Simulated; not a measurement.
# C7H16O: one molecule under many settings

Aim: run C7H16O under a spread of inputs, and see what each costs and gives.

Method: the settings change from run to run; program: unnamed code, Gaussian basis.

## 1. The molecule

The structure was relaxed beforehand with PBE0-D4 in a triple-zeta def2 set.

SMILES `CC(C)OC(C)(C)C`, 24 atoms, charge 0, spin multiplicity 1.

Atoms are counted from 1 here; the program's logs count them from 0.

Bond lengths: C1–C2 1.517 Å, C1–H9 1.091 Å, C1–H10 1.093 Å, C1–H11 1.093 Å, C2–C3 1.517 Å, C2–O4 1.419 Å, C2–H12 1.096 Å, C3–H13 1.093 Å, C3–H14 1.093 Å, C3–H15 1.091 Å, O4–C5 1.426 Å, C5–C6 1.525 Å, C5–C7 1.519 Å, C5–C8 1.525 Å, C6–H16 1.092 Å, C6–H17 1.092 Å, C6–H18 1.092 Å, C7–H19 1.092 Å and more. Angles: C2–C1–H9 110.8°, C2–C1–H10 109.9°, C2–C1–H11 111.0°, H9–C1–H10 108.1°, H9–C1–H11 108.5°, H10–C1–H11 108.4°, C1–C2–C3 112.0°, C1–C2–O4 108.8°, C1–C2–H12 108.6°, C3–C2–O4 108.8°, C3–C2–H12 108.6°, O4–C2–H12 110.1°, C2–C3–H13 109.9°, C2–C3–H14 111.0°, C2–C3–H15 110.8°, H13–C3–H14 108.4°, H13–C3–H15 108.1°, H14–C3–H15 108.5° and more.

## 2. BLYP/def2-TZVP

This run has unrestricted orbitals, a grid of angular degree 11, D4 dispersion.

File in.yaml:

```yaml
crystal:
  periodic: [false, false, false]
  atoms:
    - {symbol: C, position_ang: [1.114878, -0.770801, -2.081251]}
    - {symbol: C, position_ang: [0.663997, -0.966776, -0.646537]}
    - {symbol: C, position_ang: [1.569676, -1.919759, 0.109542]}
    - {symbol: O, position_ang: [0.674109, 0.290410, 0.010711]}
    - {symbol: C, position_ang: [-0.552789, 0.796960, 0.530602]}
    - {symbol: C, position_ang: [-1.117342, -0.127638, 1.603973]}
    - {symbol: C, position_ang: [-0.165564, 2.129329, 1.148529]}
    - {symbol: C, position_ang: [-1.570941, 1.018516, -0.582954]}
    - {symbol: H, position_ang: [0.436949, -0.100343, -2.612511]}
    - {symbol: H, position_ang: [2.113770, -0.328056, -2.099285]}
    - {symbol: H, position_ang: [1.149824, -1.723788, -2.615321]}
    - {symbol: H, position_ang: [-0.351543, -1.380033, -0.652417]}
    - {symbol: H, position_ang: [2.582036, -1.511059, 0.156732]}
    - {symbol: H, position_ang: [1.613283, -2.894180, -0.383652]}
    - {symbol: H, position_ang: [1.214028, -2.063989, 1.131334]}
    - {symbol: H, position_ang: [-2.015671, 0.308518, 2.046825]}
    - {symbol: H, position_ang: [-0.381466, -0.278712, 2.396453]}
    - {symbol: H, position_ang: [-1.392827, -1.103355, 1.197054]}
    - {symbol: H, position_ang: [-1.036360, 2.621208, 1.587111]}
    - {symbol: H, position_ang: [0.261962, 2.785676, 0.388202]}
    - {symbol: H, position_ang: [0.581934, 1.977836, 1.929527]}
    - {symbol: H, position_ang: [-1.861675, 0.080414, -1.061427]}
    - {symbol: H, position_ang: [-2.477882, 1.477277, -0.182533]}
    - {symbol: H, position_ang: [-1.157388, 1.681947, -1.345309]}
basis:
  gaussian: {orbitals: def2-TZVP, final_grid: {core_spheres: 5, valence_spheres: 4, degree: 11}}
magnetization: {spin_polarized: true, initial_magnetization: 0}
hamiltonian: {xc: {name: BLYP}, dispersion: d4}
output: {forces: true}
```

The run is started by

```bash
$ dft run in.yaml --threads 4 --pin off --events-out ev --progress --plain --max-ram 66560MiB --backend cuda --devices 0, --max-vram 37GiB
```

Standard output (excerpt; [...] marks lines left out):

```text
Functional definition: BLYP
  name "BLYP"
  cite "Becke, Phys. Rev. A 38, 3098 (1988) doi:10.1103/PhysRevA.38.3098"
  cite "Lee, Yang & Parr, Phys. Rev. B 37, 785 (1988) doi:10.1103/PhysRevB.37.785"
[...]
2115 factors; their error is unknown
[...]
mean field -9565.93572418 eV, -351.5416538394 hartree, gradient 8.3e-5 eV, S^2 0.000000; 0 other end points of the search recorded, 0 dependent functions left out
[...]
reference -9565.93599196 eV, -351.5416636801 hartree; 33, 33 occupied and 311, 311 virtual orbitals, 2115 factors
Total energy: -9567.15446026 eV, -351.5864415645 hartree
Atom 0 at     1.114878    -0.770801    -2.081251 Å, force     0.142472     0.005677    -0.039144 eV/Å
Atom 1 at     0.663997    -0.966776    -0.646537 Å, force    -0.177458    -0.418094    -0.182458 eV/Å
Atom 2 at     1.569676    -1.919759     0.109542 Å, force     0.146303    -0.004018    -0.019935 eV/Å
Atom 3 at     0.674109     0.290410     0.010711 Å, force     0.735548     0.175465    -0.060448 eV/Å
Atom 4 at    -0.552789     0.796960     0.530602 Å, force    -0.166205     0.250334     0.165165 eV/Å
Atom 5 at    -1.117342    -0.127638     1.603973 Å, force    -0.174298    -0.117301     0.125698 eV/Å
Atom 6 at    -0.165564     2.129329     1.148529 Å, force     0.142634     0.465660     0.214814 eV/Å
Atom 7 at    -1.570941     1.018516    -0.582954 Å, force    -0.222879     0.002073    -0.102980 eV/Å
Atom 8 at     0.436949    -0.100343    -2.612511 Å, force    -0.130380     0.125107    -0.154727 eV/Å
Atom 9 at     2.113770    -0.328056    -2.099285 Å, force     0.127105     0.130714    -0.084242 eV/Å
Atom 10 at     1.149824    -1.723788    -2.615321 Å, force    -0.014081    -0.152078    -0.185323 eV/Å
Atom 11 at    -0.351543    -1.380033    -0.652417 Å, force    -0.046165    -0.169512    -0.079308 eV/Å
Atom 12 at     2.582036    -1.511059     0.156732 Å, force     0.166867     0.030202     0.107554 eV/Å
Atom 13 at     1.613283    -2.894180    -0.383652 Å, force     0.019907    -0.238566    -0.020705 eV/Å
Atom 14 at     1.214028    -2.063989     1.131334 Å, force    -0.052176    -0.071838     0.220668 eV/Å
Atom 15 at    -2.015671     0.308518     2.046825 Å, force    -0.174115     0.006848     0.144693 eV/Å
Atom 16 at    -0.381466    -0.278712     2.396453 Å, force     0.149566    -0.043056     0.155896 eV/Å
Atom 17 at    -1.392827    -1.103355     1.197054 Å, force    -0.135999    -0.141439     0.030324 eV/Å
Atom 18 at    -1.036360     2.621208     1.587111 Å, force    -0.130901     0.022885     0.039123 eV/Å
Atom 19 at     0.261962     2.785676     0.388202 Å, force     0.019575     0.052528    -0.098511 eV/Å
Atom 20 at     0.581934     1.977836     1.929527 Å, force     0.057482    -0.045190     0.086432 eV/Å
Atom 21 at    -1.861675     0.080414    -1.061427 Å, force    -0.159591    -0.080619    -0.085325 eV/Å
Atom 22 at    -2.477882     1.477277    -0.182533 Å, force    -0.206833     0.090738    -0.014726 eV/Å
Atom 23 at    -1.157388     1.681947    -1.345309 Å, force     0.083623     0.123481    -0.162534 eV/Å
Dipole moment:    -0.217619    -0.105040    -0.009998 e Å
```

Wall time 4.8 s (1 × H100 (card shared with other runs) with 4 threads of AMD EPYC 7R13, shared host).

Largest force 0.759 eV/Å, dipole 1.16 D, ⟨S²⟩ 0.000.

## 3. B97/def2-TZVPD

This run has coordinates scaled by 0.92, the search for lower states set to off.

File in.yaml:

```yaml
crystal:
  periodic: [false, false, false]
  atoms:
    - {symbol: C, position_ang: [1.025688, -0.709136, -1.914751]}
    - {symbol: C, position_ang: [0.610877, -0.889434, -0.594814]}
    - {symbol: C, position_ang: [1.444102, -1.766178, 0.100779]}
    - {symbol: O, position_ang: [0.620180, 0.267177, 0.009854]}
    - {symbol: C, position_ang: [-0.508566, 0.733204, 0.488154]}
    - {symbol: C, position_ang: [-1.027955, -0.117427, 1.475655]}
    - {symbol: C, position_ang: [-0.152318, 1.958983, 1.056647]}
    - {symbol: C, position_ang: [-1.445266, 0.937034, -0.536318]}
    - {symbol: H, position_ang: [0.401993, -0.092315, -2.403510]}
    - {symbol: H, position_ang: [1.944668, -0.301812, -1.931342]}
    - {symbol: H, position_ang: [1.057838, -1.585885, -2.406095]}
    - {symbol: H, position_ang: [-0.323419, -1.269630, -0.600224]}
    - {symbol: H, position_ang: [2.375473, -1.390174, 0.144193]}
    - {symbol: H, position_ang: [1.484220, -2.662646, -0.352959]}
    - {symbol: H, position_ang: [1.116906, -1.898870, 1.040827]}
    - {symbol: H, position_ang: [-1.854417, 0.283836, 1.883079]}
    - {symbol: H, position_ang: [-0.350948, -0.256415, 2.204736]}
    - {symbol: H, position_ang: [-1.281401, -1.015087, 1.101290]}
    - {symbol: H, position_ang: [-0.953451, 2.411511, 1.460142]}
    - {symbol: H, position_ang: [0.241005, 2.562822, 0.357146]}
    - {symbol: H, position_ang: [0.535379, 1.819609, 1.775165]}
    - {symbol: H, position_ang: [-1.712741, 0.073980, -0.976513]}
    - {symbol: H, position_ang: [-2.279651, 1.359095, -0.167930]}
    - {symbol: H, position_ang: [-1.064797, 1.547391, -1.237684]}
basis:
  gaussian: {orbitals: def2-TZVPD}
hamiltonian: {xc: {name: B97}}
scf: {lower_state_search: off}
```

Same command.

Standard output (excerpt; [...] marks lines left out):

```text
Functional definition: B97
  name "B97"
  cite "Becke, J. Chem. Phys. 107, 8554 (1997) doi:10.1063/1.475007"
[...]
      + integral(e_c_pw_opposite_spin*poly(b97_u_opposite, cos0, cos1, cos2))
[...]
2218 factors; their error is unknown
[...]
mean field -9562.78328820 eV, -351.4258039539 hartree, gradient 7.5e-6 eV, S^2 0.000000; 0 other end points of the search recorded, 0 dependent functions left out
reference -9562.78332954 eV, -351.4258054731 hartree; 33, 33 occupied and 410, 410 virtual orbitals, 2218 factors
Total energy: -9562.78332954 eV, -351.4258054731 hartree
Checks for a lower state left out: stability, starts, cluster_reference, orbital_swaps, neighbouring_geometries, increment
```

Wall time 6.5 s (1 × H100 (card shared with other runs) with 4 threads of AMD EPYC 7R13, shared host).

## 4. CAM-B3LYP/def2-SVP

This run has charge +1, multiplicity 2, a point charge of 1.00 e beside it, D3(BJ) dispersion.

File in.yaml:

```yaml
crystal:
  periodic: [false, false, false]
  atoms:
    - {symbol: C, position_ang: [1.114878, -0.770801, -2.081251]}
    - {symbol: C, position_ang: [0.663997, -0.966776, -0.646537]}
    - {symbol: C, position_ang: [1.569676, -1.919759, 0.109542]}
    - {symbol: O, position_ang: [0.674109, 0.290410, 0.010711]}
    - {symbol: C, position_ang: [-0.552789, 0.796960, 0.530602]}
    - {symbol: C, position_ang: [-1.117342, -0.127638, 1.603973]}
    - {symbol: C, position_ang: [-0.165564, 2.129329, 1.148529]}
    - {symbol: C, position_ang: [-1.570941, 1.018516, -0.582954]}
    - {symbol: H, position_ang: [0.436949, -0.100343, -2.612511]}
    - {symbol: H, position_ang: [2.113770, -0.328056, -2.099285]}
    - {symbol: H, position_ang: [1.149824, -1.723788, -2.615321]}
    - {symbol: H, position_ang: [-0.351543, -1.380033, -0.652417]}
    - {symbol: H, position_ang: [2.582036, -1.511059, 0.156732]}
    - {symbol: H, position_ang: [1.613283, -2.894180, -0.383652]}
    - {symbol: H, position_ang: [1.214028, -2.063989, 1.131334]}
    - {symbol: H, position_ang: [-2.015671, 0.308518, 2.046825]}
    - {symbol: H, position_ang: [-0.381466, -0.278712, 2.396453]}
    - {symbol: H, position_ang: [-1.392827, -1.103355, 1.197054]}
    - {symbol: H, position_ang: [-1.036360, 2.621208, 1.587111]}
    - {symbol: H, position_ang: [0.261962, 2.785676, 0.388202]}
    - {symbol: H, position_ang: [0.581934, 1.977836, 1.929527]}
    - {symbol: H, position_ang: [-1.861675, 0.080414, -1.061427]}
    - {symbol: H, position_ang: [-2.477882, 1.477277, -0.182533]}
    - {symbol: H, position_ang: [-1.157388, 1.681947, -1.345309]}
basis:
  gaussian: {orbitals: def2-SVP, point_charges: [{charge: 1.00, position_ang: [5.136, -0.415, -0.198]}]}
total_charge: 1
magnetization: {spin_polarized: true, initial_magnetization: 1}
hamiltonian: {xc: {name: CAM-B3LYP}, dispersion: d3bj}
output: {forces: true}
```

The run is started by

```bash
$ dft run in.yaml --threads 4 --pin off --events-out ev --progress --plain --max-ram 66560MiB --backend cpu
```

Standard output (excerpt; [...] marks lines left out):

```text
Functional definition: CAM-B3LYP
  name "CAM-B3LYP"
  cite "Yanai, Tew & Handy, Chem. Phys. Lett. 393, 51 (2004) doi:10.1016/j.cplett.2004.06.011"
  cite "Iikura, Tsuneda, Yanai & Hirao, J. Chem. Phys. 115, 3540 (2001) doi:10.1063/1.1383587"
  cite "Becke, Phys. Rev. A 38, 3098 (1988) doi:10.1103/PhysRevA.38.3098"
  cite "Lee, Yang & Parr, Phys. Rev. B 37, 785 (1988) doi:10.1103/PhysRevB.37.785"
  cite "Vosko, Wilk & Nusair, Can. J. Phys. 58, 1200 (1980) doi:10.1139/p80-159"
[...]
  # Exact exchange under (alpha + beta erf(omega r))/r, Becke's under what is left of 1/r.
[...]
1974 factors; integrals over basis functions are off by at most 1.5e-3 eV
560 factors; integrals over basis functions are off by at most 6.1e-6 eV
[...]
mean field -9543.65741314 eV, -350.7229410094 hartree, gradient 5.0e-5 eV, S^2 0.754225; 2 other end points of the search recorded, 0 dependent functions left out
[...]
Atom 14 at     1.214028    -2.063989     1.131334 Å, force    -0.020631    -0.090318     0.226873 eV/Å
Atom 15 at    -2.015671     0.308518     2.046825 Å, force    -0.104502     0.337200    -0.120150 eV/Å
Atom 16 at    -0.381466    -0.278712     2.396453 Å, force     0.144451     0.047963     0.189608 eV/Å
Atom 17 at    -1.392827    -1.103355     1.197054 Å, force    -0.141159    -0.190019    -0.045080 eV/Å
Atom 18 at    -1.036360     2.621208     1.587111 Å, force    -0.138938     0.063525     0.063376 eV/Å
Atom 19 at     0.261962     2.785676     0.388202 Å, force     0.038818     0.231255    -0.149943 eV/Å
Atom 20 at     0.581934     1.977836     1.929527 Å, force     0.120453     0.023691     0.252209 eV/Å
Atom 21 at    -1.861675     0.080414    -1.061427 Å, force    -0.145050    -0.169217    -0.087424 eV/Å
Atom 22 at    -2.477882     1.477277    -0.182533 Å, force    -0.007075     0.081608     0.363401 eV/Å
Atom 23 at    -1.157388     1.681947    -1.345309 Å, force     0.093238     0.195425    -0.104554 eV/Å
Dipole moment:    -0.635726    -0.131994    -0.028338 e Å
```

Run time: 12 s. Hardware: 4 threads of AMD EPYC 7R13, shared host.

Largest force 2.313 eV/Å, ⟨S²⟩ 0.754.

## 5. HSE06/def2-TZVP

Options: D3(BJ) dispersion.

in.yaml, as its differences from that of step 4:

```diff
@@ -28,6 +28,3 @@
 basis:
-  gaussian: {orbitals: def2-SVP, point_charges: [{charge: 1.00, position_ang: [5.136, -0.415, -0.198]}]}
-total_charge: 1
-magnetization: {spin_polarized: true, initial_magnetization: 1}
-hamiltonian: {xc: {name: CAM-B3LYP}, dispersion: d3bj}
-output: {forces: true}
+  gaussian: {orbitals: def2-TZVP}
+hamiltonian: {xc: {name: HSE06}, dispersion: d3bj}
```

The run is started by

```bash
$ dft run in.yaml --threads 4 --pin off --events-out ev --progress --plain --max-ram 66560MiB --backend cuda --devices 0, --max-vram 37GiB
```

Standard output (excerpt; [...] marks lines left out):

```text
Functional definition: HSE06
  name "HSE06"
  cite "Heyd, Scuseria & Ernzerhof, J. Chem. Phys. 118, 8207 (2003) doi:10.1063/1.1564060"
  cite "Krukau, Vydrov, Izmaylov & Scuseria, J. Chem. Phys. 125, 224106 (2006) doi:10.1063/1.2404663"
  cite "Heyd & Scuseria, J. Chem. Phys. 120, 7274 (2004) doi:10.1063/1.1668634"
  cite "Ernzerhof & Perdew, J. Chem. Phys. 109, 3313 (1998) doi:10.1063/1.476928"
  cite "Perdew, Burke & Ernzerhof, Phys. Rev. Lett. 77, 3865 (1996) doi:10.1103/PhysRevLett.77.3865"
  parent pbe
[...]
  # The whole range is PBE's own exchange, as in plane waves. The composition of these papers is wPBEh.
[...]
2115 factors; their error is unknown
161 factors; integrals over basis functions are off by at most 2.3e-7 eV
[...]
mean field -9559.03230862 eV, -351.2879579968 hartree, gradient 4.9e-5 eV, S^2 0.000000; 0 other end points of the search recorded, 0 dependent functions left out
reference -9559.03236514 eV, -351.2879600740 hartree; 33, 33 occupied and 311, 311 virtual orbitals, 2115 factors
Total energy: -9559.40788090 eV, -351.3017600237 hartree
```

Run time: 3.5 s. Hardware: 1 × H100 (card shared with other runs) with 4 threads of AMD EPYC 7R13, shared host.

## 6. SVWN5/def2-TZVP

Set apart from the defaults: the search for lower states set to light.

in.yaml, as its differences from that of step 5:

```diff
@@ -29,2 +29,4 @@
   gaussian: {orbitals: def2-TZVP}
-hamiltonian: {xc: {name: HSE06}, dispersion: d3bj}
+hamiltonian: {xc: {name: SVWN5}}
+scf: {lower_state_search: light}
+output: {forces: true}
```

The command is unchanged.

Standard output (excerpt; [...] marks lines left out):

```text
Functional definition: SVWN5
  name "SVWN5"
  cite "Dirac, Proc. Camb. Phil. Soc. 26, 376 (1930) doi:10.1017/S0305004100016108"
  cite "Slater, Phys. Rev. 81, 385 (1951) doi:10.1103/PhysRev.81.385"
  cite "Vosko, Wilk & Nusair, Can. J. Phys. 58, 1200 (1980) doi:10.1139/p80-159"
[...]
2115 factors; their error is unknown
[...]
mean field -9485.44769393 eV, -348.5837732846 hartree, gradient 1.4e-5 eV, S^2 0.000000; 0 other end points of the search recorded, 0 dependent functions left out
[...]
reference -9485.44774737 eV, -348.5837752483 hartree; 33, 33 occupied and 311, 311 virtual orbitals, 2115 factors
Total energy: -9485.44774737 eV, -348.5837752483 hartree
Atom 0 at     1.114878    -0.770801    -2.081251 Å, force    -0.179308    -0.103628     0.530213 eV/Å
Atom 1 at     0.663997    -0.966776    -0.646537 Å, force     0.535122     0.165285    -0.024460 eV/Å
[...]
Atom 14 at     1.214028    -2.063989     1.131334 Å, force    -0.126017    -0.019789     0.301051 eV/Å
Atom 15 at    -2.015671     0.308518     2.046825 Å, force    -0.258306     0.133828     0.113889 eV/Å
Atom 16 at    -0.381466    -0.278712     2.396453 Å, force     0.244623    -0.023919     0.218757 eV/Å
Atom 17 at    -1.392827    -1.103355     1.197054 Å, force    -0.065544    -0.300712    -0.171923 eV/Å
Atom 18 at    -1.036360     2.621208     1.587111 Å, force    -0.259641     0.114847     0.114079 eV/Å
Atom 19 at     0.261962     2.785676     0.388202 Å, force     0.122471     0.164939    -0.244653 eV/Å
Atom 20 at     0.581934     1.977836     1.929527 Å, force     0.218831    -0.078244     0.219340 eV/Å
Atom 21 at    -1.861675     0.080414    -1.061427 Å, force    -0.056755    -0.322838    -0.129547 eV/Å
Atom 22 at    -2.477882     1.477277    -0.182533 Å, force    -0.255224     0.126123     0.128817 eV/Å
Atom 23 at    -1.157388     1.681947    -1.345309 Å, force     0.155893     0.200414    -0.209544 eV/Å
Dipole moment:    -0.217788    -0.103332    -0.009066 e Å
```

Wall time 6 s (1 × H100 (card shared with other runs) with 4 threads of AMD EPYC 7R13, shared host).

Largest force 0.592 eV/Å, dipole 1.16 D.

## 7. CCSD(T)/ANO-RCC-VTZP

in.yaml, as its differences from that of step 6:

```diff
@@ -28,5 +28,4 @@
 basis:
-  gaussian: {orbitals: def2-TZVP}
-hamiltonian: {xc: {name: SVWN5}}
-scf: {lower_state_search: light}
-output: {forces: true}
+  gaussian: {orbitals: ANO-RCC-VTZP}
+hamiltonian: {xc: {name: HF}}
+correlation: {method: ccsd_t}
```

The command is unchanged.

Standard output (excerpt; [...] marks lines left out):

```text
Functional definition: HF
  name "HF"
  cite "Fock, Z. Phys. 61, 126 (1930) doi:10.1007/BF01340294"
  parent pbe
[...]
2607 factors; integrals over basis functions are off by at most 1.1e-3 eV
[...]
mean field -9511.82846505 eV, -349.5532487418 hartree, gradient 6.3e-7 eV, S^2 0.000000; 0 other end points of the search recorded, 0 dependent functions left out
8 core orbitals not correlated: weight in the atoms' cores, before any rotation towards them, 1.000 or more for the frozen orbitals, at most 0.000 for the correlated occupied ones
reference -9511.82846505 eV, -349.5532487418 hartree; 25, 25 occupied and 431, 431 virtual orbitals, 2607 factors
second order -40.57448196 eV of doubles, -0.00000000 eV of singles
cycle   1  -41.53093345 eV  change   -9.6e-1 eV  update   1.3e-1
[...]
cycle   9  -42.67571662 eV  change   -7.9e-6 eV  update   2.9e-5
perturbative correction -1.72140237 eV, -0.0632603704 hartree
Total energy: -9556.22558404 eV, -351.1848127713 hartree
Relativity: scalar
```

Wall time 36 s (1 × H100 (card shared with other runs) with 4 threads of AMD EPYC 7R13, shared host); peak host memory 1.3 GiB.

T1 0.010.

## 8. r2SCAN0/pcseg-2

This run has coordinates scaled by 0.92, D3(BJ) with three-body dispersion, relativity set to scalar, high accuracy.

File in.yaml:

```yaml
crystal:
  periodic: [false, false, false]
  atoms:
    - {symbol: C, position_ang: [1.025688, -0.709136, -1.914751]}
    - {symbol: C, position_ang: [0.610877, -0.889434, -0.594814]}
    - {symbol: C, position_ang: [1.444102, -1.766178, 0.100779]}
    - {symbol: O, position_ang: [0.620180, 0.267177, 0.009854]}
    - {symbol: C, position_ang: [-0.508566, 0.733204, 0.488154]}
    - {symbol: C, position_ang: [-1.027955, -0.117427, 1.475655]}
    - {symbol: C, position_ang: [-0.152318, 1.958983, 1.056647]}
    - {symbol: C, position_ang: [-1.445266, 0.937034, -0.536318]}
    - {symbol: H, position_ang: [0.401993, -0.092315, -2.403510]}
    - {symbol: H, position_ang: [1.944668, -0.301812, -1.931342]}
    - {symbol: H, position_ang: [1.057838, -1.585885, -2.406095]}
    - {symbol: H, position_ang: [-0.323419, -1.269630, -0.600224]}
    - {symbol: H, position_ang: [2.375473, -1.390174, 0.144193]}
    - {symbol: H, position_ang: [1.484220, -2.662646, -0.352959]}
    - {symbol: H, position_ang: [1.116906, -1.898870, 1.040827]}
    - {symbol: H, position_ang: [-1.854417, 0.283836, 1.883079]}
    - {symbol: H, position_ang: [-0.350948, -0.256415, 2.204736]}
    - {symbol: H, position_ang: [-1.281401, -1.015087, 1.101290]}
    - {symbol: H, position_ang: [-0.953451, 2.411511, 1.460142]}
    - {symbol: H, position_ang: [0.241005, 2.562822, 0.357146]}
    - {symbol: H, position_ang: [0.535379, 1.819609, 1.775165]}
    - {symbol: H, position_ang: [-1.712741, 0.073980, -0.976513]}
    - {symbol: H, position_ang: [-2.279651, 1.359095, -0.167930]}
    - {symbol: H, position_ang: [-1.064797, 1.547391, -1.237684]}
basis:
  gaussian: {orbitals: pcseg-2}
hamiltonian: {xc: {name: r2SCAN0}, dispersion: d3bjatm, pseudopotentials: {relativity: scalar}}
accuracy: high
```

Same command.

Standard output (excerpt; [...] marks lines left out):

```text
Functional definition: r2SCAN0
  name "r2SCAN0"
  cite "Bursch, Neugebauer, Ehlert & Grimme, J. Chem. Phys. 156, 134105 (2022) doi:10.1063/5.0086040"
  cite "Furness, Kaplan, Ning, Perdew & Sun, J. Phys. Chem. Lett. 11, 8208 (2020) doi:10.1021/acs.jpclett.0c02405"
  cite "Furness, Kaplan, Ning, Perdew & Sun, J. Phys. Chem. Lett. 11, 9248 (2020) doi:10.1021/acs.jpclett.0c03077"
  parent r2scan
[...]
8791 factors; integrals over basis functions are off by at most 8.6e-8 eV
[...]
mean field -9564.38260185 eV, -351.4845776466 hartree, gradient 1.9e-8 eV, S^2 0.000000; 0 other end points of the search recorded, 0 dependent functions left out
reference -9564.38260308 eV, -351.4845776918 hartree; 33, 33 occupied and 431, 431 virtual orbitals, 8791 factors
Total energy: -9564.59508646 eV, -351.4923863122 hartree
Relativity: scalar
```

Run time: 16 s. Hardware: 1 × H100 (card shared with other runs) with 4 threads of AMD EPYC 7R13, shared host; peak host memory 2.3 GiB.

[end of part 1 of 2]
